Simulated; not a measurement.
**Sn (I4_1/amd): scan of the energy under strain**

What does a strain cost in Sn (I4_1/amd)? The task is a scan of the energy under strain, for Sn (I4_1/amd).

Program: an electronic-structure code through its Python package. Level of theory: DFT RPBE, plane waves, PAW. These are calculated values, not measurements.

**Experimental background.**

White tin ($\beta$-Sn): measured values

Q: Which phase is meant, and what are its cell and bond lengths?
A: The phase is metallic white tin, tetragonal $I4_1/amd$, which survives metastably at low temperature, where grey tin is stable. Rietveld refinement of the tin in a ball-milled Si-Ni-Sn-Al composite gives $a = 5.8303 \pm 0.0002$ Å and $c = 3.1822 \pm 0.0001$ Å [7, 8]. Scanning 3DXRD on a whisker from a tin coating on copper gives smaller averages, 5.812 and 3.170 Å, which the source warns may not be stress-free [9]; the composite agrees better with the usual 5.83 and 3.18 Å. EXAFS on bulk tin at room temperature finds four neighbours at 3.02 Å and two at 3.18 Å [10]. Thermal expansion up to room temperature lengthens the cell by some tenths of a per cent over a static one, more along $c$ than along $a$.

Q: At what temperature does it become superconducting?
A: Resistance falls sharply to zero at 3.8 K in a film grown by molecular beam epitaxy on an InAlSb buffer [1]. Magnetometry on a $^{119}$Sn foil gives $3.85 \pm 0.05$ K [2]. Both lie slightly above the usual bulk value of 3.7 K.

Q: What is the $^{119}$Sn isomer shift?
A: At room temperature, relative to BaSnO$_3$, it is $2.56 \pm 0.01$ mm/s for $\beta$-Sn in a decomposed Sr-Sn-O sample [3] and $2.56 \pm 0.02$ mm/s for bulk metal [5]. A 30 nm polycrystalline film on SiO$_2$/Si gives $2.64 \pm 0.01$ mm/s relative to SnO$_2$ [4]. The two oxides have nearly the same zero, so the choice of reference does not explain the difference. A value quoted from earlier work is 2.60 mm/s at 4.2 K [3].

Q: How does the Knight shift respond to pressure?
A: NMR on high-purity powder gives the perpendicular component for $^{119}$Sn minus the $^{63}$Cu shift of copper metal. At 4.2 K this difference falls from 0.439% at ambient pressure to 0.342% at 9.33 GPa; at room temperature it falls from 0.463% to 0.363% at 8.89 GPa [11]. The copper shift must be added to obtain that of tin itself.

Q: What is known of its vibrations and its reaction with lithium?
A: The film on InAlSb shows a Raman peak at 125 cm$^{-1}$, assigned to the optical phonon of $\beta$-Sn [1]. In lithium cells at room temperature, the plateau assigned to Li$_2$Sn$_5$ formation lies at 0.64 V against Li/Li$^+$ [6]. Being measured under current during lithiation, it lies below the equilibrium voltage.

Sources

[1] "Controlling structural phases of Sn through lattice engineering" (2024, arXiv:2407.17609)
[2] "The influence of phonon softening on the superconducting critical temperature of Sn nanostructures" (2020, doi:10.1038/s41598-020-62617-4)
[3] "Negative ionic states of tin in the oxide superconductor Sr$_{3-x}$SnO revealed by M\"{o}ssbauer spectroscopy" (2019, arXiv:1911.12934)
[4] "Structural and electronic properties of the pure and stable elemental 3D topological Dirac semimetal $\alpha$-Sn" (2019, arXiv:1912.01470)
[5] "Role of Structure and Composition on the Performances of P-Type Tin Oxide Thin-Film Transistors Processed at Low-Temperatures" (2019, doi:10.3390/nano9030320)
[6] "Structural and Electrochemical Properties of Type VIII Ba8Ga16−δSn30+δ Clathrate (δ ≈ 1) during Lithiation" (2021, doi:10.1021/acsami.1c07240)
[7] "Role of silicon and carbon on the structural and electrochemical properties of Si-Ni$_{3.4}$Sn$_4$-Al-C anodes for Li-ion batteries" (2020, arXiv:2006.12552)
[8] "Impact of Surface Chemistry of Silicon Nanoparticles on the Structural and Electrochemical Properties of Si/Ni3.4Sn4 Com-posite Anode for Li-Ion Batteries" (2021, arXiv:2101.01560)
[9] "Scanning 3DXRD Measurement of Grain Growth, Stress, and Formation of Cu6Sn5 around a Tin Whisker during Heat Treatment" (2019, doi:10.3390/ma12030446)
[10] "Metallic tin quantum sheets confined in graphene toward high-efficiency carbon dioxide electroreduction" (2016, doi:10.1038/ncomms12697)
[11] "Space efficient opposed-anvil high-pressure cell and its application to optical and NMR measurements up to 9 GPa" (2009, arXiv:0910.1767)

This is context; the session makes no direct comparison.

## 1. Starting point

The structure is tetragonal, space group I4_1/amd (No. 141). Conventional cell: a = 5.839 Å, b = 5.839 Å, c = 3.188 Å, α = 90.00°, β = 90.00°, γ = 90.00°. Around Sn (site symmetry -4m2) lie 6 Sn at 3.03 to 3.19 Å.

No structure file is read: the coordinates are typed or built in the script.

## 2. The code

Contents of strain.py:

```python
# -*- coding: utf-8 -*-
'''A rhombohedral strain scan of Sn.'''

import dft
import numpy as np
from tabulate import tabulate

vectors0 = np.array([
    [-2.919644, 2.919644, 1.5938],
    [2.919644, -2.919644, 1.5938],
    [2.919644, 2.919644, -1.5938],
])
sites = [
    ('Sn', (0.0, 0.0, 0.0)),
    ('Sn', (0.75, 0.25, 0.5)),
]


def build(cell):
    crystal = dft.Crystal(lattice=dft.Lattice.of(cell))
    for symbol, position in sites:
        crystal = crystal.atom(symbol, position)
    return crystal


def main():
    # clamped ions: the fractional positions stay as typed
    values = np.linspace(-0.03, 0.03, 7)
    energies = []
    for d in values:
        strain = d / 2 * (np.ones((3, 3)) - np.eye(3))
        cell = vectors0 @ (np.eye(3) + strain)
        model = (
            build(cell).calculation()
            .functional('rpbe')
            .pseudopotentials('paw')
            .occupations('fermi_dirac', width=0.01)
            .mixing('broyden')
            .scf(max_iterations=200)
            .basis(520)
            .kpoints(12, 12, 12)
        )
        r = model.run(threads=1).report
        energies.append(r['free_energy_ev'] / len(sites))
        print(f'd = {d:+.4f}  F = {energies[-1]:.5f} eV/atom')
    energies = np.array(energies)

    print(tabulate(zip(values, 1000 * (energies - energies.min())), headers=['strain', 'dE (meV/atom)'], floatfmt='.3f'))
    curvature = 2 * np.polyfit(values, energies, 3)[1]
    volume = abs(np.linalg.det(vectors0)) / len(sites)
    print(f'd2E/dd2 over the volume: {curvature / volume * 160.21766:.1f} GPa')


if __name__ == '__main__':
    main()
```

## 3. The run

Started as:

```sh
$ python strain.py
```

The program printed:

```text
d = -0.0300  F = -6032.69099 eV/atom
d = -0.0200  F = -6032.69512 eV/atom
d = -0.0100  F = -6032.69740 eV/atom
d = +0.0000  F = -6032.69803 eV/atom
d = +0.0100  F = -6032.69733 eV/atom
d = +0.0200  F = -6032.69515 eV/atom
d = +0.0300  F = -6032.69145 eV/atom
  strain    dE (meV/atom)
--------  ---------------
  -0.030            7.036
  -0.020            2.908
  -0.010            0.631
   0.000            0.000
   0.010            0.696
   0.020            2.873
   0.030            6.578
d2E/dd2 over the volume: 90.0 GPa
```

Run time: 2.6 min. Hardware: 1 thread of Arm Neoverse V2, shared host; peak memory 0.77 GiB.

## 4. The runs side by side

One row for each of the 7 runs:

| run | strain | energy from run 4 (meV/atom) | SCF cycles | CPU time (s) |
| --- | --- | --- | --- | --- |
| 1 | -0.030 | 7.04 | 8 | 25 |
| 2 | -0.020 | 2.91 | 8 | 26 |
| 3 | -0.010 | 0.63 | 8 | 25 |
| 4 | 0.000 | 0.00 | 8 | 8.8 |
| 5 | 0.010 | 0.70 | 8 | 25 |
| 6 | 0.020 | 2.87 | 8 | 24 |
| 7 | 0.030 | 6.58 | 8 | 24 |

Energies are free energies F = E - TS of the smeared occupations. 

## 5. Outcome

| quantity | value |
| --- | --- |
| curvature under the strain | 90.0 GPa |
| runs compared | 7 |
| range of energy | 7.04 meV/atom |
| lowest point, strain | 0.000 |

In words: Against the unstrained cell the energy per atom changes by +7.04 meV at one end of the scan and +6.58 meV at the other, and its second derivative over the volume is 90.0 GPa. Reading the output:
- The curvature belongs to this strain pattern and to the cell's stress; it equals a single elastic constant only for simple patterns.
- In a metal a curvature from energy changes of a few meV or less hangs on mesh and smearing, in size and even in sign.
- The ions keep their fractional positions (clamped ions).
